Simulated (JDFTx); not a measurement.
# AlAg (P-6m2) in JDFTx: reference runs

How does AlAg come out in PBEsol? The cell is run as given and disturbed.

Program: JDFTx 1.7.0 (patched build). These are calculated values, not measurements. Logs are shortened: lines on timing, memory, paths and dates and some standing lists are left out, and cuts for length are marked. The log counts tension as positive stress, the text compression.

### Step 1. The crystal as given

Symmetry: P-6m2, No. 187, hexagonal system. The conventional cell has a = 2.926 Å, b = 2.926 Å, c = 4.428 Å, α = 90.00°, β = 90.00°, γ = 120.00°. Around Ag (site symmetry -6m2) lie 6 Al at 2.78 Å and 6 Ag at 2.93 Å. Al (site symmetry -6m2) has 6 Ag at 2.78 Å and 6 Al at 2.93 Å as nearest neighbours.

The cell comes from a database or a generator and needn't be the stable form of this composition.

### Step 2. Single point, PBEsol

AlAg.in

```
lattice \
    5.5300691188    -2.7650345594     0.0000000000 \
    0.0000000000     4.7891803416     0.0000000000 \
    0.0000000000     0.0000000000     8.3669597609
coords-type Lattice
ion Ag     0.6666666667     0.3333333333     0.0000000000 1
ion Al     0.0000000000     0.0000000000     0.5000000000 1

ion-species pseudo/Ag.upf
ion-species pseudo/Al.upf
elec-cutoff 41 328
elec-ex-corr gga-PBEsol
kpoint-folding 10 10 6
elec-smearing Fermi 0.0018374661
elec-n-bands 17
electronic-SCF nIterations 100 energyDiffThreshold 1e-09
electronic-minimize nIterations 30 energyDiffThreshold 1e-7
converge-empty-states yes
forces-output-coords Cartesian

dump-name run.$VAR
dump End Ecomponents EigStats BandEigs Kpoints Forces Stress
```

Potentials or basis: PseudoDojo-SR-PBEsol-0.4.1-standard with smoothed tails.

Run with:

```
> jdftx -c 1 -i AlAg.in -o AlAg.out
```

Log:

```text
*************** JDFTx 1.7.0 (patched build) ***************

Input parsed successfully to the following command list (including defaults):
[... the input with its defaults ...]

---------- Setting up symmetries ----------

Found 24 point-group symmetries of the bravais lattice
Found 12 space-group symmetries with basis
Applied RMS atom displacement 1.59639e-10 bohrs to make symmetries exact.

---------- Initializing the Grid ----------
R =
[      5.53007     -2.76503            0  ]
[            0      4.78918            0  ]
[            0            0      8.36696  ]
unit cell volume = 221.595
G =
[    1.13619   0.655977         -0  ]
[          0    1.31195          0  ]
[          0         -0   0.750952  ]
Minimum fftbox size, Smin = [  48  48  72  ]
Chosen fftbox size, S = [  48  48  72  ]

---------- Initializing tighter grid for wavefunction operations ----------
R =
[      5.53007     -2.76503            0  ]
[            0      4.78918            0  ]
[            0            0      8.36696  ]
unit cell volume = 221.595
G =
[    1.13619   0.655977         -0  ]
[          0    1.31195          0  ]
[          0         -0   0.750952  ]
Minimum fftbox size, Smin = [  32  32  52  ]
Chosen fftbox size, S = [  32  32  54  ]

---------- Exchange Correlation functional ----------
Initalized PBEsol GGA exchange.
Initalized PBEsol GGA correlation.

---------- Setting up pseudopotentials ----------
Width of ionic core gaussian charges (only for fluid interactions / plotting) set to 0

Reading pseudopotential file 'pseudo/Ag.upf':
  'Ag' pseudopotential, 'PBESOL' functional
  Generated using ONCVPSP code by D. R. Hamann
  19 valence electrons, 4 orbitals, 6 projectors, 1001 radial grid points, with lMax = 2
    4S    l: 0   occupation:  2.0   eigenvalue: -3.490036
    4P    l: 1   occupation:  6.0   eigenvalue: -2.150336
    4D    l: 2   occupation: 10.0   eigenvalue: -0.273895
    5S    l: 0   occupation:  1.0   eigenvalue: -0.162475
  Core radius for overlap checks: 1.53 bohrs.

Reading pseudopotential file 'pseudo/Al.upf':
  'Al' pseudopotential, 'PBESOL' functional
  Generated using ONCVPSP code by D. R. Hamann
  3 valence electrons, 2 orbitals, 6 projectors, 1001 radial grid points, with lMax = 2
    3S    l: 0   occupation:  2.0   eigenvalue: -0.283523
    3P    l: 1   occupation:  1.0   eigenvalue: -0.098840
  Core radius for overlap checks: 1.74 bohrs.

Initialized 2 species with 2 total atoms.

Folded 1 k-points by 10x10x6 to 600 k-points.

---------- Setting up k-points, bands, fillings ----------
Adding inversion symmetry to k-mesh for non-inversion-symmetric unit cell.
Reduced to 56 k-points under symmetry.
Computing the number of bands and number of electrons
Calculating initial fillings.
nElectrons:  22.000000   nBands: 17   nStates: 56

----- Setting up reduced wavefunction bases (one per k-point) -----
average nbasis = 2778.682 , ideal nbasis = 2778.620

---------- Setting up ewald sum ----------
Optimum gaussian width for ewald sums = 2.150758 bohr.
Real space sum over 1521 unit cells with max indices [  6  6  4  ]
Reciprocal space sum over 1815 terms with max indices [  5  5  7  ]

---------- Allocating electronic variables ----------
Initializing wave functions:  linear combination of atomic orbitals
Note: number of bands (17) exceeds available atomic orbitals (14)
Ag pseudo-atom occupations:   s ( 2 1 )  p ( 6 )  d ( 10 )
Al pseudo-atom occupations:   s ( 2 )  p ( 1 )
	FillingsUpdate:  mu: +0.523900124  nElectrons: 22.000000
LCAOMinimize: Iter:   0  F: -149.4103795891513755  |grad|_K:  3.751e-03  alpha:  1.000e+00
	FillingsUpdate:  mu: +0.522256496  nElectrons: 22.000000
LCAOMinimize: Iter:   1  F: -149.4444122132702546  |grad|_K:  7.137e-04  alpha:  4.384e-01  linmin:  1.306e-01  cgtest: -1.092e+00
LCAOMinimize: 	Bad step direction: g.d > 0.
[... 10 lines of inner loops ...]
LCAOMinimize: Iter:   5  F: -149.4460092973921235  |grad|_K:  2.246e-06  alpha:  5.241e-01  linmin: -5.653e-05  cgtest: -1.247e-03
	FillingsUpdate:  mu: +0.523729067  nElectrons: 22.000000
LCAOMinimize: Iter:   6  F: -149.4460093257222582  |grad|_K:  8.280e-08  alpha:  6.940e-01  linmin:  1.393e-05  cgtest:  1.415e-03
LCAOMinimize: Converged (|Delta F|<1.000000e-06 for 2 iters).

-------- Electronic minimization -----------
Will mix electronic density at each iteration.
	FillingsUpdate:  mu: +0.523729067  nElectrons: 22.000000
	FillingsUpdate:  mu: +0.497768131  nElectrons: 22.000000
SCF: Cycle:  0   F: -149.500916592627277   dF: -5.491e-02   |Residual|: 3.196e-02   |deigs|: 2.000e-01
	FillingsUpdate:  mu: +0.496328266  nElectrons: 22.000000
SCF: Cycle:  1   F: -149.501614009967568   dF: -6.974e-04   |Residual|: 1.737e-02   |deigs|: 7.159e-03
	FillingsUpdate:  mu: +0.495719643  nElectrons: 22.000000
SCF: Cycle:  2   F: -149.501728032870631   dF: -1.140e-04   |Residual|: 2.650e-03   |deigs|: 1.796e-03
	FillingsUpdate:  mu: +0.495563100  nElectrons: 22.000000
SCF: Cycle:  3   F: -149.501732424903651   dF: -4.392e-06   |Residual|: 1.146e-03   |deigs|: 4.555e-04
	FillingsUpdate:  mu: +0.495562646  nElectrons: 22.000000
SCF: Cycle:  4   F: -149.501732980980734   dF: -5.561e-07   |Residual|: 2.765e-04   |deigs|: 1.499e-04
	FillingsUpdate:  mu: +0.495555435  nElectrons: 22.000000
SCF: Cycle:  5   F: -149.501733083423289   dF: -1.024e-07   |Residual|: 9.190e-05   |deigs|: 1.047e-04
	FillingsUpdate:  mu: +0.495558812  nElectrons: 22.000000
SCF: Cycle:  6   F: -149.501733112968736   dF: -2.955e-08   |Residual|: 3.229e-05   |deigs|: 1.332e-04
	FillingsUpdate:  mu: +0.495557374  nElectrons: 22.000000
SCF: Cycle:  7   F: -149.501733120410194   dF: -7.441e-09   |Residual|: 1.101e-05   |deigs|: 9.228e-05
	FillingsUpdate:  mu: +0.495557363  nElectrons: 22.000000
SCF: Cycle:  8   F: -149.501733122375612   dF: -1.965e-09   |Residual|: 6.948e-06   |deigs|: 6.574e-05
	FillingsUpdate:  mu: +0.495557444  nElectrons: 22.000000
SCF: Cycle:  9   F: -149.501733122942937   dF: -5.673e-10   |Residual|: 3.371e-06   |deigs|: 8.125e-05
	FillingsUpdate:  mu: +0.495557475  nElectrons: 22.000000
SCF: Cycle: 10   F: -149.501733123131885   dF: -1.889e-10   |Residual|: 2.795e-06   |deigs|: 5.043e-05
SCF: Converged (|Delta E|<1.000000e-09 for 2 iters).

Setting wave functions to eigenvectors of Hamiltonian
Converging empty states (this may take a while):
EmptyStates: None of the convergence criteria satisfied.
|deigs|: 5.956e-04

# Stress tensor in Cartesian coordinates [Eh/a0^3]:
[  2.82411e-05            0            0  ]
[            0  2.82411e-05            0  ]
[            0            0  0.000122927  ]

# Ionic positions in lattice coordinates:
ion Ag   0.666666666683333   0.333333333316667   0.000000000000000 1
ion Al   0.000000000016667  -0.000000000016667   0.500000000000000 1

# Forces in Cartesian coordinates:
force Ag  -0.000000000000000   0.000000000000000   0.000000000000000 1
force Al  -0.000000000000000   0.000000000000000   0.000000000000000 1

# Energy components:
   Eewald =      -89.4227877105067535
       EH =       53.1024504797411296
     Eloc =     -148.8493529473438457
      Enl =       -1.6097917450016292
      Exc =      -24.0847508276019298
 Exc_core =        7.7221131011244184
       KE =       53.6405101243518416
-------------------------------------
     Etot =     -149.5016095252367734
       TS =        0.0001235978951223
-------------------------------------
        F =     -149.5017331231318849

IonicMinimize: Iter:   0  F: -149.501733123131885  |grad|_K:  0.000e+00
IonicMinimize: Converged (|grad|_K<1.000000e-04).

#--- Lowdin population analysis ---
# oxidation-state Ag +0.634
# oxidation-state Al -0.498

Dumping 'run.eigStats' ...
	eMin: -2.920434 at state 2 ( [ +0.000000 +0.000000 +0.333333 ] spin 0 )
	HOMO: +0.492691 at state 44 ( [ +0.200000 +0.300000 +0.000000 ] spin 0 )
	mu  : +0.495558
	LUMO: +0.497090 at state 51 ( [ +0.200000 +0.400000 +0.500000 ] spin 0 )
	eMax: +1.039237 at state 8 ( [ +0.000000 +0.200000 +0.000000 ] spin 0 )
	HOMO-LUMO gap: +0.004399
	Optical gap  : +0.012656 at state 51 ( [ +0.200000 +0.400000 +0.500000 ] spin 0 )
WARNING: the last solve of the electrons (or of bands or displaced states from it) ended unconverged.
Done!
[note: the HOMO, LUMO and gaps printed at the end count levels as full or empty at half filling, so they show a gap where a level is partly filled]
```

Wall time 71 s (1 thread of Arm Neoverse V2, shared host); peak memory 0.17 GiB.

What came out:

- Free energy: -4068.1494 eV
- Pressure: -1.8 GPa
- Band gap on the k mesh: none (metal or under the smearing width)
- Loewdin charges: Ag +0.63; Al -0.50 e

Stress tensor (GPa, compression positive):
```
-0.83  0.00  0.00
 0.00 -0.83  0.00
 0.00  0.00 -3.62
```

Caveat: the atomic charges don't sum to the cell's charge; the empty levels aren't tightly converged.

### Step 3. Single point, PBEsol (atoms moved at random, drawn with an rms of 0.05 Å)

Changes to AlAg.in since step 2:

```diff
@@ -5,4 +5,4 @@
 coords-type Lattice
-ion Ag     0.6666666667     0.3333333333     0.0000000000 1
-ion Al     0.0000000000     0.0000000000     0.5000000000 1
+ion Ag     0.6534780000     0.3221390000    -0.0040120000 1
+ion Al     0.0135980000     0.0128100000     0.5092950000 1
```

Potentials or basis: PseudoDojo-SR-PBEsol-0.4.1-standard with smoothed tails.

Run with:

```
> jdftx -c 1 -i AlAg.in -o AlAg.out
```

Log:

```text
*************** JDFTx 1.7.0 (patched build) ***************

Input parsed successfully to the following command list (including defaults):
[... the input with its defaults ...]

---------- Setting up symmetries ----------

Found 24 point-group symmetries of the bravais lattice
Found 1 space-group symmetries with basis
Applied RMS atom displacement 0 bohrs to make symmetries exact.

---------- Initializing the Grid ----------
R =
[      5.53007     -2.76503            0  ]
[            0      4.78918            0  ]
[            0            0      8.36696  ]
unit cell volume = 221.595
G =
[    1.13619   0.655977         -0  ]
[          0    1.31195          0  ]
[          0         -0   0.750952  ]
Minimum fftbox size, Smin = [  48  48  72  ]
Chosen fftbox size, S = [  48  48  72  ]

---------- Initializing tighter grid for wavefunction operations ----------
R =
[      5.53007     -2.76503            0  ]
[            0      4.78918            0  ]
[            0            0      8.36696  ]
unit cell volume = 221.595
G =
[    1.13619   0.655977         -0  ]
[          0    1.31195          0  ]
[          0         -0   0.750952  ]
Minimum fftbox size, Smin = [  32  32  52  ]
Chosen fftbox size, S = [  32  32  54  ]

---------- Exchange Correlation functional ----------
Initalized PBEsol GGA exchange.
[... 71 lines left out ...]
	FillingsUpdate:  mu: +0.495656687  nElectrons: 22.000000
SCF: Cycle:  5   F: -149.501275818870084   dF: -1.607e-07   |Residual|: 1.005e-04   |deigs|: 1.112e-04
	FillingsUpdate:  mu: +0.495661509  nElectrons: 22.000000
SCF: Cycle:  6   F: -149.501275849170241   dF: -3.030e-08   |Residual|: 1.819e-05   |deigs|: 1.033e-04
	FillingsUpdate:  mu: +0.495661290  nElectrons: 22.000000
SCF: Cycle:  7   F: -149.501275858174665   dF: -9.004e-09   |Residual|: 1.299e-05   |deigs|: 2.313e-04
	FillingsUpdate:  mu: +0.495661915  nElectrons: 22.000000
SCF: Cycle:  8   F: -149.501275860403666   dF: -2.229e-09   |Residual|: 4.078e-06   |deigs|: 1.252e-04
	FillingsUpdate:  mu: +0.495661670  nElectrons: 22.000000
SCF: Cycle:  9   F: -149.501275861106222   dF: -7.026e-10   |Residual|: 2.712e-06   |deigs|: 1.058e-04
	FillingsUpdate:  mu: +0.495661716  nElectrons: 22.000000
SCF: Cycle: 10   F: -149.501275861301252   dF: -1.950e-10   |Residual|: 1.583e-06   |deigs|: 9.816e-05
SCF: Converged (|Delta E|<1.000000e-09 for 2 iters).

Setting wave functions to eigenvectors of Hamiltonian
Converging empty states (this may take a while):
EmptyStates: None of the convergence criteria satisfied.
|deigs|: 5.898e-04

# Stress tensor in Cartesian coordinates [Eh/a0^3]:
[  1.69379e-05 -4.00383e-06 -4.43933e-06  ]
[ -4.00383e-06  2.82636e-05 -5.29064e-06  ]
[ -4.43933e-06 -5.29064e-06  0.000110186  ]

# Ionic positions in lattice coordinates:
ion Ag   0.653478000000000   0.322139000000000  -0.004012000000000 1
ion Al   0.013598000000000   0.012810000000000   0.509295000000000 1

# Forces in Cartesian coordinates:
force Ag   0.001260006290597   0.001519604619688   0.005811142125050 1
force Al  -0.001260926787663  -0.001518883271874  -0.005806665496781 1

# Energy components:
   Eewald =      -89.4032177870880957
       EH =       53.1162658683743629
     Eloc =     -148.8837049149558993
      Enl =       -1.6088044513630053
      Exc =      -24.0853720209652131
 Exc_core =        7.7221129892576803
       KE =       53.6415656366675293
-------------------------------------
     Etot =     -149.5011546800726308
       TS =        0.0001211812286334
-------------------------------------
        F =     -149.5012758613012522

IonicMinimize: Iter:   0  F: -149.501275861301252  |grad|_K:  3.542e-03
IonicMinimize: None of the convergence criteria satisfied after 0 iterations.

#--- Lowdin population analysis ---
# oxidation-state Ag +0.634
# oxidation-state Al -0.498

Dumping 'run.eigStats' ...
	eMin: -2.920702 at state 2 ( [ +0.000000 +0.000000 +0.333333 ] spin 0 )
	HOMO: +0.492971 at state 122 ( [ +0.200000 +0.500000 +0.000000 ] spin 0 )
	mu  : +0.495662
	LUMO: +0.495841 at state 227 ( [ +0.400000 +0.200000 +0.500000 ] spin 0 )
	eMax: +1.040461 at state 92 ( [ +0.200000 +0.000000 +0.000000 ] spin 0 )
	HOMO-LUMO gap: +0.002870
	Optical gap  : +0.010272 at state 227 ( [ +0.400000 +0.200000 +0.500000 ] spin 0 )
WARNING: the last solve of the electrons (or of bands or displaced states from it) ended unconverged.
Done!
```

Wall time 6.3 min (1 thread of Arm Neoverse V2, shared host); peak memory 0.73 GiB.

Results:

```yaml
Free_energy: -4068.1370 eV
Pressure: -1.5 GPa
Largest_force: 0.316 eV/Å
Band_gap_on_the_k_mesh: none (metal or under the smearing width)
Loewdin_charges: Ag +0.63; Al -0.50 e
```

Forces in eV/Å, atoms in the order of the input:
```
Ag   0.065  0.078  0.299
Al  -0.065 -0.078 -0.299
```

Stress tensor (GPa, compression positive):
```
-0.50  0.12  0.13
 0.12 -0.83  0.16
 0.13  0.16 -3.24
```

Levels at points of the mesh, in eV from the Fermi level:
```csv
k point,band 7,band 8,band 9,band 10,band 11,band 12,band 13
"(0.00, 0.00, 0.00)",-5.56,-5.55,-4.78,-4.74,-2.71,0.31,10.99
"(0.00, 0.00, 0.50)",-5.91,-5.55,-5.54,-4.81,-4.78,6.68,9.59
"(0.00, 0.50, 0.00)",-6.22,-5.10,-4.24,-3.94,-1.76,2.79,3.85
"(0.00, 0.50, 0.50)",-5.22,-5.16,-3.94,-3.44,-1.50,-0.72,1.28
"(0.50, 0.00, 0.00)",-6.23,-5.07,-4.26,-3.94,-1.80,3.00,3.88
"(0.50, 0.00, 0.50)",-5.21,-5.13,-3.94,-3.46,-1.61,-0.64,1.34
"(0.50, 0.50, 0.00)",-6.23,-5.08,-4.25,-3.94,-1.78,2.88,3.86
"(0.50, 0.50, 0.50)",-5.22,-5.14,-3.94,-3.45,-1.55,-0.69,1.31
```

Caveat: the atomic charges don't sum to the cell's charge; the empty levels aren't tightly converged.
